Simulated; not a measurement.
# C3S7O: short molecular dynamics, part 2 of 3

Aim: for C3S7O, run short molecular dynamics at set temperatures.

DFT PBEsol, scalar-relativistic, plane waves, PAW. Earlier steps stand in the parts before.

### 9 More of the same log: dynamics (nvt_langevin) at 1200 K, volume x 1.06

The log, continued, shortened:

```text
md step    33: t =    66.00 fs  T =  1447.9 K  F+E_penalty+E_count = -14974.01082012 eV  E_kin = 4.117401 eV  P_inst = 1.8434 GPa  (8 SCF iters)
[...]
md step    56: t =   112.00 fs  T =  1825.5 K  F+E_penalty+E_count = -14976.42513122 eV  E_kin = 5.191126 eV  P_inst = 2.0780 GPa  (8 SCF iters)
[...]
md step    79: t =   158.00 fs  T =  1148.4 K  F+E_penalty+E_count = -14975.72540231 eV  E_kin = 3.265829 eV  P_inst = 2.4154 GPa  (8 SCF iters)
[...]
  atom   7  S     -0.01709413     0.51163978    -0.61843958
  atom   8  S      0.43209070     0.82523374    -1.26181519
[...]
--- Stress (GPa, compression-positive) ---
        2.480640      -0.441900      -0.150209
       -0.441900       3.317855      -1.115767
       -0.150210      -1.115767       3.952765
  P = ⅓ Tr σ = 3.2504 GPa (32.504 kbar)
--- MD trajectory: 127 steps, t = 0.0 → 254.0 fs ---
  final state: T = 1407.1 K   F+E_penalty+E_count = -14977.12651215 eV   E_kin = 4.001516 eV
```

It took 11 min on 4 threads of Arm Neoverse V1, shared host; peak memory 1 GiB.

### 10 The trajectory in numbers

One row in 7; energies are changes from the first frame, and the pressure holds the kinetic part:

```csv
time (fs),T (K),potential (meV/atom),pressure (GPa)
0.0,1146,0.0,5.3
14.0,1754,-105.1,1.3
28.0,1844,-124.7,2.1
42.0,1414,-68.5,2.7
56.0,1848,-144.7,2.8
70.0,1321,-101.0,2.1
84.0,1659,-154.3,1.8
98.0,1467,-158.7,2.8
112.0,1826,-224.1,2.1
126.0,1336,-197.2,-0.2
140.0,1202,-191.5,-0.6
154.0,1154,-196.6,3.2
168.0,1173,-190.3,4.3
182.0,1210,-205.2,1.0
196.0,1225,-189.7,-0.6
210.0,1393,-176.2,-0.2
224.0,1611,-209.3,0.9
238.0,1350,-228.1,3.4
252.0,1409,-250.6,4.0
```

Positions and forces at chosen times:

```xyz
22
Lattice="4.418 -0.135 -0.003 -0.048 9.221 -0.064 1.621 2.555 11.715" Properties=species:S:1:pos:R:3:forces:R:3 pbc="T T T" time_fs=170.0 T_K=1141
C     3.962    3.933    2.518   -1.389    0.575    0.926
C     3.453    8.247    9.374    0.153    0.535    0.887
C     3.555    3.331    3.787    0.593    2.454   -3.594
C     2.776    8.644    8.264   -0.298    1.214   -1.751
C     2.599    5.709    3.801    0.416   -3.799    0.510
C     5.189    5.869    5.769    0.042   -1.093    0.061
S     4.361    2.083    4.275    2.331   -4.168    1.540
S     1.447    9.733    8.208    0.952   -0.170    0.572
S     4.337    8.458    3.501    0.282    0.870   -1.220
S     4.596    2.294    7.231   -0.177    0.491   -1.205
S     5.419    9.543    2.271   -0.280   -0.361    0.354
S     3.314    2.715    8.547   -0.501    0.301    0.502
S     4.587    1.840    0.411   -0.276   -1.212    0.477
S     3.995   10.863   11.196    1.272    1.211    0.065
S     5.060    3.552    1.240    0.306    0.067    0.594
S     2.769    9.537   10.713   -1.814   -2.300   -0.181
S     3.303    5.522    2.289    1.199   -0.430   -1.326
S     4.687    7.220    9.627    0.496   -0.373    0.324
S     2.542    4.098    4.856   -1.020    2.170   -0.169
S     3.069    9.115    6.576   -0.166   -0.584    0.793
O     1.987    6.656    4.083   -1.693    3.762    1.151
O     4.879    6.846    6.241   -0.427    0.840    0.690
22
Lattice="4.418 -0.135 -0.003 -0.048 9.221 -0.064 1.621 2.555 11.715" Properties=species:S:1:pos:R:3:forces:R:3 pbc="T T T" time_fs=254.0 T_K=1407
C     4.004    3.756    2.535    0.722   -4.434    1.969
C     3.862    8.384    9.311   -1.098    0.310   -0.527
C     3.483    3.088    3.695   -0.502    1.849   -0.562
C     3.113    8.983    8.196    0.008    0.103    2.394
C     2.823    5.664    3.666   -1.345    1.787    1.108
C     5.068    5.554    6.689    0.667   -1.363    0.524
S     4.015    1.686    4.484   -0.017    0.512   -0.618
S     1.802    9.803    8.956    0.432    0.825   -1.262
S     4.724    8.752    3.081   -1.221   -0.943    1.207
S     4.291    2.247    6.904    0.053   -0.113    0.083
S     5.963    9.683    2.032    1.865    0.127    1.210
S     3.018    3.133    8.029   -0.113   -0.661   -0.006
S     5.126    0.960    0.438   -0.790    0.812   -2.367
S     3.577   11.175   11.445    0.196   -0.338   -0.752
S     5.204    3.247    1.456    0.534   -0.907   -0.486
S     3.329    9.075   10.818    0.272   -0.563    1.108
S     3.810    5.322    2.300   -0.588    4.042   -1.260
S     5.019    7.235    9.347    0.207   -0.186    0.398
S     2.321    4.242    4.528    0.789   -1.675   -0.037
S     3.644    9.149    6.664    0.027    0.488   -0.862
O     2.398    6.773    3.997    0.553   -0.715   -0.421
O     4.634    6.527    6.342   -0.649    1.041   -0.842
```

Pair distribution functions g(r) over the second half, up to half the cell's height:

```csv
r (Å),C-O,C-C,C-S,S-S
1.05,0.0,0.0,0.0,0.0
1.15,31.4,0.0,0.0,0.0
1.25,12.7,1.7,0.0,0.0
1.35,1.1,9.4,0.0,0.0
1.45,0.0,8.2,0.0,0.0
1.55,0.0,1.6,0.8,0.0
1.65,0.0,0.5,4.7,0.0
1.75,0.0,0.0,6.3,0.1
1.85,0.0,0.0,1.6,1.1
1.95,0.0,0.0,0.8,1.9
2.05,0.0,0.0,0.4,0.6
```

### 11 The last frame on a finer mesh

input.yaml reads:

```yaml
crystal:
  lattice:
    - [4.4178404238, -0.1350795842, -0.0026181248]
    - [-0.0477902253, 9.2213028322, -0.063877632]
    - [1.6211623374, 2.5545626392, 11.7148116748]
  atoms:
    - { symbol: C, position: [0.83013462, 0.3589250818, 0.2185106373] }
    - { symbol: C, position: [0.5885103229, 0.6965918489, 0.7987163924] }
    - { symbol: C, position: [0.6747975131, 0.2569884767, 0.316941668] }
    - { symbol: C, position: [0.4548163155, 0.7857795945, 0.7039992918] }
    - { symbol: C, position: [0.5287871322, 0.5344488119, 0.31593808] }
    - { symbol: C, position: [0.941672923, 0.4572074326, 0.5736713133] }
    - { symbol: S, position: [0.7690974806, 0.0878997907, 0.3834274886] }
    - { symbol: S, position: [0.1348374926, 0.8520172717, 0.7691588673] }
    - { symbol: S, position: [0.9804442871, 0.8891925002, 0.2680506144] }
    - { symbol: S, position: [0.7557815827, 0.0912762832, 0.5900413462] }
    - { symbol: S, position: [0.2949741677, 0.0193376675, 0.1792805219] }
    - { symbol: S, position: [0.4330718438, 0.1559896502, 0.6863372226] }
    - { symbol: S, position: [0.1473875989, 0.1103557511, 0.038282655] }
    - { symbol: S, position: [0.4593638346, 0.9465187017, 0.9822249254] }
    - { symbol: S, position: [0.1351362368, 0.3337608219, 0.1263716644] }
    - { symbol: S, position: [0.4212068454, 0.7333958152, 0.9275326096] }
    - { symbol: S, position: [0.7949543439, 0.5335152557, 0.1994347586] }
    - { symbol: S, position: [0.8482621012, 0.5750345337, 0.8012413806] }
    - { symbol: S, position: [0.3866454432, 0.3580283332, 0.3885615619] }
    - { symbol: S, position: [0.6235515032, 0.8423420683, 0.573617632] }
    - { symbol: O, position: [0.4232181409, 0.6452054138, 0.3448317708] }
    - { symbol: O, position: [0.8553365896, 0.5694690288, 0.5446238315] }
basis:
  ecutwfc: 420
kpoints:
  mp_grid: { grid: [6, 4, 4] }
hamiltonian:
  xc: pbesol
scf:
  occupations: { method: fermi_dirac, width: 0.1034 }
output:
  forces: true
  stress: true
  eigenvalues: true
  populations: true
```

Run with:

```
dft run input.yaml --threads 4 --pin off --max-ram 9216MiB --backend cpu --events-out ev --progress --plain --runs-dir out
```

The program printed, shortened:

```text
Warning: RAYON_NUM_THREADS=4 ignored (pool sized by the plan → 4); use --threads N
[...]
[... 5 set-up lines as earlier in the session ...]
[...]
Crystal: 22 atoms, lattice volume = 477.940 Å³
[...]
     2      C      4.2532
     3      C      4.2657
     4      C      3.9223
     5      C      3.8204
     6      S      5.8382
     7      S      5.7529
     8      S      6.0283
     9      S      5.6754
    10      S      5.5220
    11      S      5.9913
    12      S      5.8680
    13      S      6.1057
    14      S      5.9495
    15      S      5.6843
    16      S      5.4416
    17      S      5.8718
    18      S      5.6513
    19      S      5.7664
    20      O      6.3542
    21      O      6.0657
  spilling = 0.014011 (of n_electrons = 120.000000)
```

Wall time 96 s (4 threads of Arm Neoverse V1, shared host); peak memory 1.9 GiB.

Per atom:

```csv
atom,Löwdin electrons
C1,4.26
C2,4.23
C3,4.25
C4,4.27
C5,3.92
C6,3.82
S7,5.84
S8,5.75
S9,6.03
S10,5.68
S11,5.52
S12,5.99
S13,5.87
S14,6.11
S15,5.95
S16,5.68
S17,5.44
S18,5.87
S19,5.65
S20,5.77
O21,6.35
O22,6.07
```

The Löwdin counts miss 1.68 of the 120 electrons, which the atomic orbitals do not span, so they are no charges.

Against the trajectory's mesh the free energy moves by +1.2 meV/atom and the forces by up to 0.109 eV/Å.

### 12 Molecular dynamics, 300 K

188 steps of 2 fs with a Langevin thermostat, velocities drawn for 300 K, at 1.03 times the reference volume. The positions go on from an earlier stage's last frame.

Changes to input.yaml since step 11:

```diff
@@ -2,5 +2,5 @@
   lattice:
-    - [4.4178404238, -0.1350795842, -0.0026181248]
-    - [-0.0477902253, 9.2213028322, -0.063877632]
-    - [1.6211623374, 2.5545626392, 11.7148116748]
+    - [4.3757631964, -0.1337930338, -0.0025931888]
+    - [-0.0473350527, 9.133475564, -0.0632692367]
+    - [1.6057217579, 2.5302319929, 11.6032352603]
   atoms:
@@ -16,7 +16,7 @@
     - { symbol: S, position: [0.7557815827, 0.0912762832, 0.5900413462] }
-    - { symbol: S, position: [0.2949741677, 0.0193376675, 0.1792805219] }
+    - { symbol: S, position: [1.2949741677, 1.0193376675, 0.1792805219] }
     - { symbol: S, position: [0.4330718438, 0.1559896502, 0.6863372226] }
-    - { symbol: S, position: [0.1473875989, 0.1103557511, 0.038282655] }
+    - { symbol: S, position: [1.1473875989, 0.1103557511, 0.038282655] }
     - { symbol: S, position: [0.4593638346, 0.9465187017, 0.9822249254] }
-    - { symbol: S, position: [0.1351362368, 0.3337608219, 0.1263716644] }
+    - { symbol: S, position: [1.1351362368, 0.3337608219, 0.1263716644] }
     - { symbol: S, position: [0.4212068454, 0.7333958152, 0.9275326096] }
@@ -31,3 +31,3 @@
 kpoints:
-  mp_grid: { grid: [6, 4, 4] }
+  mp_grid: { grid: [4, 2, 1], shift: [0.5, 0.5, 0.0] }
 hamiltonian:
@@ -35,3 +35,5 @@
 scf:
-  occupations: { method: fermi_dirac, width: 0.1034 }
+  occupations: { method: fermi_dirac, width: 0.0259 }
+  lower_state_search: "off"
+  convergence: { dr2_threshold: 1.0e-07 }
 output:
@@ -39,3 +41,9 @@
   stress: true
-  eigenvalues: true
-  populations: true
+md:
+  timestep: 2.0
+  n_steps: 188
+  ensemble: nvt_langevin
+  temperature: 300.0
+  initial_velocities: maxwell_boltzmann
+  seed: 75556
+  friction: 0.02
```

Run with:

```
dft run input.yaml --threads 4 --pin off --max-ram 9216MiB --backend cpu --events-out ev --progress --plain --runs-dir out
```

The program printed, shortened:

```text
Warning: md: disabling space-group detection — thermal motion breaks the input geometry's symmetry, so no spatial operation reduces the k-mesh or symmetrises the density; time reversal is kept, so that k and −k are solved as one point where they differ and the mesh holds both, and exact [...]
Warning: output.stress: scf.convergence.dr2_threshold = 1e-7 eV (the SCF's general default) is looser than the 2.2e-9 eV advised for a printed stress (1e-10 eV for each atom of the cell: 22). What an SCF threshold leaves in a stress goes as its square root, and in the free energy as the [...]
Warning: RAYON_NUM_THREADS=4 ignored (pool sized by the plan → 4); use --threads N
[...]
[... 1 set-up line as earlier in the session ...]
[...]
md step     0: t =     0.00 fs  T =   286.4 K  F+E_penalty+E_count = -14976.60583031 eV  E_kin = 0.814338 eV  P_inst = 5.8311 GPa  (13 SCF iters)
[...]
md step     3: t =     6.00 fs  T =   416.1 K  F+E_penalty+E_count = -14976.99659698 eV  E_kin = 1.183202 eV  P_inst = 4.3214 GPa  (11 SCF iters)
[...]
md step     6: t =    12.00 fs  T =   412.8 K  F+E_penalty+E_count = -14977.17408867 eV  E_kin = 1.173957 eV  P_inst = 2.7034 GPa  (8 SCF iters)
[...]
md step     9: t =    18.00 fs  T =   518.4 K  F+E_penalty+E_count = -14977.50570909 eV  E_kin = 1.474054 eV  P_inst = 0.3846 GPa  (7 SCF iters)
[...]
md step    12: t =    24.00 fs  T =   565.6 K  F+E_penalty+E_count = -14977.80646339 eV  E_kin = 1.608443 eV  P_inst = -0.1782 GPa  (8 SCF iters)
md step    13: t =    26.00 fs  T =   573.0 K  F+E_penalty+E_count = -14977.93211979 eV  E_kin = 1.629406 eV  P_inst = -0.1608 GPa  (7 SCF iters)
```

### 13 More of the same log: dynamics (nvt_langevin) at 300 K, volume x 1.03

The log, continued, shortened:

```text
md step    14: t =    28.00 fs  T =   627.9 K  F+E_penalty+E_count = -14978.09100302 eV  E_kin = 1.785532 eV  P_inst = -0.2621 GPa  (7 SCF iters)
[...]
md step    43: t =    86.00 fs  T =   271.1 K  F+E_penalty+E_count = -14979.21882752 eV  E_kin = 0.771004 eV  P_inst = 1.7413 GPa  (7 SCF iters)
[...]
md step    72: t =   144.00 fs  T =   302.5 K  F+E_penalty+E_count = -14979.50564818 eV  E_kin = 0.860255 eV  P_inst = 1.2520 GPa  (7 SCF iters)
[...]
md step   101: t =   202.00 fs  T =   408.9 K  F+E_penalty+E_count = -14979.82024010 eV  E_kin = 1.162683 eV  P_inst = 1.2134 GPa  (7 SCF iters)
[...]
md step   128: t =   256.00 fs  T =   402.6 K  F+E_penalty+E_count = -14979.80501421 eV  E_kin = 1.144833 eV  P_inst = -0.2516 GPa  (6 SCF iters)
md step   129: t =   258.00 fs  T =   397.6 K  F+E_penalty+E_count = -14979.81970269 eV  E_kin = 1.130660 eV  P_inst = -0.1951 GPa  (7 SCF iters)
```

### 14 More of the same log: dynamics (nvt_langevin) at 300 K, volume x 1.03

Output, continued, shortened:

```text
md step   130: t =   260.00 fs  T =   419.9 K  F+E_penalty+E_count = -14979.83064910 eV  E_kin = 1.194049 eV  P_inst = -0.1736 GPa  (9 SCF iters)
[...]
md step   144: t =   288.00 fs  T =   298.5 K  F+E_penalty+E_count = -14979.93368576 eV  E_kin = 0.848716 eV  P_inst = 2.1981 GPa  (6 SCF iters)
[...]
md step   158: t =   316.00 fs  T =   234.8 K  F+E_penalty+E_count = -14979.79666698 eV  E_kin = 0.667815 eV  P_inst = 1.7464 GPa  (7 SCF iters)
[...]
  atom   7  S      0.56935849    -0.21607406     0.38270387
  atom   8  S      0.53738680    -0.03717394    -0.01322120
[...]
--- Stress (GPa, compression-positive) ---
        1.854455      -0.818865       0.792762
       -0.818865       1.115512       0.490926
        0.792762       0.490926       2.350657
  P = ⅓ Tr σ = 1.7735 GPa (17.735 kbar)
--- Band table (eV) ---
[...]
--- MD trajectory: 188 steps, t = 0.0 → 376.0 fs ---
  final state: T = 329.7 K   F+E_penalty+E_count = -14979.98496203 eV   E_kin = 0.937505 eV
```

Run time: 13 min. Hardware: 4 threads of Arm Neoverse V1, shared host; peak memory 1 GiB.

### 15 Along the run

Every 10 steps (energy changes from step 0; pressure with its kinetic part):

```csv
time (fs),T (K),potential (meV/atom),pressure (GPa)
0.0,286,0.0,5.8
20.0,541,-47.6,-0.1
40.0,604,-87.5,-0.4
60.0,528,-111.7,2.1
80.0,302,-114.5,1.8
100.0,286,-121.6,0.5
120.0,248,-131.4,0.6
140.0,300,-133.8,1.1
160.0,367,-132.6,0.5
180.0,320,-129.7,-0.8
200.0,408,-146.1,1.1
220.0,349,-141.1,2.3
240.0,323,-140.7,1.0
260.0,420,-146.6,-0.2
280.0,357,-150.3,1.5
300.0,298,-148.0,2.8
320.0,198,-145.0,0.8
340.0,293,-144.8,0.9
360.0,328,-151.0,2.5
```

Frames as positions (Å) and forces (eV/Å):

```xyz
22
Lattice="4.376 -0.134 -0.003 -0.047 9.133 -0.063 1.606 2.530 11.603" Properties=species:S:1:pos:R:3:forces:R:3 pbc="T T T" time_fs=250.0 T_K=421
C     4.092    3.722    2.478    0.150    1.819    0.258
C     3.588    8.470    9.490    0.089   -0.707   -0.240
C     3.529    3.153    3.581   -0.130    0.970    0.523
C     2.918    9.144    8.342    0.924   -0.317   -0.548
C     2.921    5.734    3.919   -0.309    0.781   -0.639
C     5.224    5.295    6.777    0.377   -0.128    0.421
S     3.799    1.661    4.345    0.014   -1.008    0.063
S     1.794   10.428    8.519    0.660    0.060    0.260
S     4.296    8.486    2.624    1.103    0.164   -0.268
S     4.343    2.174    6.463    0.003   -0.690    0.244
S     5.862    9.213    1.606   -1.473   -0.264    0.248
S     3.220    2.938    7.883   -0.218    0.132    0.059
S     4.917    1.629    0.395    0.191    0.492    0.233
S     3.066   11.063   11.121   -0.137    0.320   -0.435
S     5.414    3.371    1.355   -0.755   -0.598    0.140
S     3.791    9.103   11.109   -0.134   -0.372   -0.501
S     3.789    5.507    2.388    0.380   -0.975   -0.500
S     4.256    6.915    9.410   -0.486    1.213    0.085
S     2.531    4.196    4.647    0.139   -0.756   -0.605
S     3.462    8.919    6.729   -0.360    0.045    1.331
O     2.551    6.833    4.289    0.134   -0.488    0.070
O     4.493    5.911    6.176   -0.162    0.306   -0.196
22
Lattice="4.376 -0.134 -0.003 -0.047 9.133 -0.063 1.606 2.530 11.603" Properties=species:S:1:pos:R:3:forces:R:3 pbc="T T T" time_fs=376.0 T_K=330
C     4.098    3.827    2.552   -0.259   -0.693    0.760
C     3.645    8.462    9.427   -0.517    0.136    0.254
C     3.568    3.191    3.695    0.217    0.460   -1.746
C     2.996    9.146    8.334   -0.107    0.362   -0.934
C     2.812    5.701    3.841    0.205   -0.312    0.040
C     5.438    5.540    6.743    3.540   -0.056    0.570
S     3.815    1.614    4.250    0.569   -0.216    0.383
S     1.989   10.506    8.585    0.537   -0.037   -0.013
S     4.584    8.432    2.533   -0.437   -0.175    0.437
S     4.665    2.023    6.523   -0.535   -0.573   -0.219
S     5.926    9.147    1.361    0.557    0.237    0.436
S     3.701    3.066    7.844   -0.273   -0.628   -0.144
S     5.083    1.662    0.323   -0.519    0.486   -0.227
S     2.681   11.012   10.840   -0.289   -0.154   -0.098
S     5.362    3.353    1.429    0.243   -0.032    0.213
S     3.578    9.099   10.998    0.034    0.485    0.576
S     3.686    5.501    2.331    0.251   -0.653   -0.464
S     4.340    6.985    9.360    0.361   -0.500    0.094
S     2.418    4.094    4.600    0.050    0.864    0.019
S     3.373    8.826    6.733    0.303    0.273    0.268
O     2.558    6.801    4.244   -0.599    0.398    0.597
O     4.347    5.598    6.572   -3.330    0.331   -0.800
```

Pair distribution functions g(r) over the second half, up to half the cell's height:

```csv
r (Å),C-O,C-C,C-S,S-S
1.05,0.0,0.0,0.0,0.0
1.15,30.6,0.0,0.0,0.0
1.25,13.5,0.0,0.0,0.0
1.35,0.0,7.0,0.0,0.0
1.45,0.0,12.2,0.0,0.0
1.55,0.0,1.1,0.0,0.0
1.65,0.0,0.0,5.2,0.0
1.75,0.0,0.0,7.6,0.0
1.85,0.0,0.0,1.9,0.1
1.95,0.0,0.0,0.0,1.7
2.05,0.0,0.0,0.0,1.4
```

### 16 The last frame on a finer mesh

input.yaml reads:

```yaml
crystal:
  lattice:
    - [4.3757631964, -0.1337930338, -0.0025931888]
    - [-0.0473350527, 9.133475564, -0.0632692367]
    - [1.6057217579, 2.5302319929, 11.6032352603]
  atoms:
    - { symbol: C, position: [0.8589737555, 0.3700121675, 0.2221739121] }
    - { symbol: C, position: [0.5410492593, 0.7081878457, 0.8164165631] }
    - { symbol: C, position: [0.7009383877, 0.2709464542, 0.3200648992] }
    - { symbol: C, position: [0.4281082966, 0.8074407311, 0.7227036942] }
    - { symbol: C, position: [0.5258204697, 0.5392757634, 0.3341261917] }
    - { symbol: C, position: [0.0333893024, 0.4599687114, 0.5838638471] }
    - { symbol: S, position: [0.7382133271, 0.0859042902, 0.3669230209] }
    - { symbol: S, position: [0.1914706021, 0.9466870546, 0.7450431654] }
    - { symbol: S, position: [0.9751808579, 0.8756670311, 0.223316759] }
    - { symbol: S, position: [0.8605531883, 0.0782010096, 0.5627521568] }
    - { symbol: S, position: [0.3197963748, 0.9867700862, 0.1229336897] }
    - { symbol: S, position: [0.59917965, 0.1569106625, 0.6769653909] }
    - { symbol: S, position: [0.153121378, 0.1907662487, 0.0291047421] }
    - { symbol: S, position: [0.2781771846, 0.9495380737, 0.9394510397] }
    - { symbol: S, position: [0.1831265972, 0.3496948759, 0.1253346145] }
    - { symbol: S, position: [0.4762962272, 0.7394254139, 0.9520102034] }
    - { symbol: S, position: [0.7735621696, 0.5570405775, 0.2041028146] }
    - { symbol: S, position: [0.700707583, 0.5507209931, 0.8098318567] }
    - { symbol: S, position: [0.410036815, 0.3438569525, 0.3984306351] }
    - { symbol: S, position: [0.5649533808, 0.8125703595, 0.5848668387] }
    - { symbol: O, position: [0.4561694614, 0.6489602055, 0.3693719274] }
    - { symbol: O, position: [0.7895388918, 0.4667557268, 0.5691459823] }
basis:
  ecutwfc: 420
kpoints:
  mp_grid: { grid: [6, 4, 4] }
hamiltonian:
  xc: pbesol
scf:
  occupations: { method: fermi_dirac, width: 0.0259 }
output:
  forces: true
  stress: true
  eigenvalues: true
  populations: true
```

Run with:

```
dft run input.yaml --threads 4 --pin off --max-ram 9216MiB --backend cpu --events-out ev --progress --plain --runs-dir out
```

The program printed, shortened:

```text
Warning: RAYON_NUM_THREADS=4 ignored (pool sized by the plan → 4); use --threads N
[...]
[... 5 set-up lines as earlier in the session ...]
[...]
Crystal: 22 atoms, lattice volume = 464.413 Å³
[...]
     2      C      4.2463
     3      C      4.2290
     4      C      3.8720
     5      C      3.8070
     6      S      5.8500
     7      S      5.6745
     8      S      6.1900
     9      S      5.7492
    10      S      5.5931
    11      S      5.9428
    12      S      5.9870
    13      S      6.0054
    14      S      5.7432
    15      S      5.6513
    16      S      5.5739
    17      S      5.9807
    18      S      5.6369
    19      S      5.8310
    20      O      6.2969
    21      O      6.0597
  spilling = 0.013441 (of n_electrons = 120.000000)
```

It took 96 s on 4 threads of Arm Neoverse V1, shared host; peak memory 1.9 GiB.

By site:

```csv
atom,Löwdin electrons
C1,4.26
C2,4.20
C3,4.25
C4,4.23
C5,3.87
C6,3.81
S7,5.85
S8,5.67
S9,6.19
S10,5.75
S11,5.59
S12,5.94
S13,5.99
S14,6.01
S15,5.74
S16,5.65
S17,5.57
S18,5.98
S19,5.64
S20,5.83
O21,6.30
O22,6.06
```

The Löwdin counts miss 1.61 of the 120 electrons, which the atomic orbitals do not span, so they are no charges.

(Part 2 of 3 ends here.)
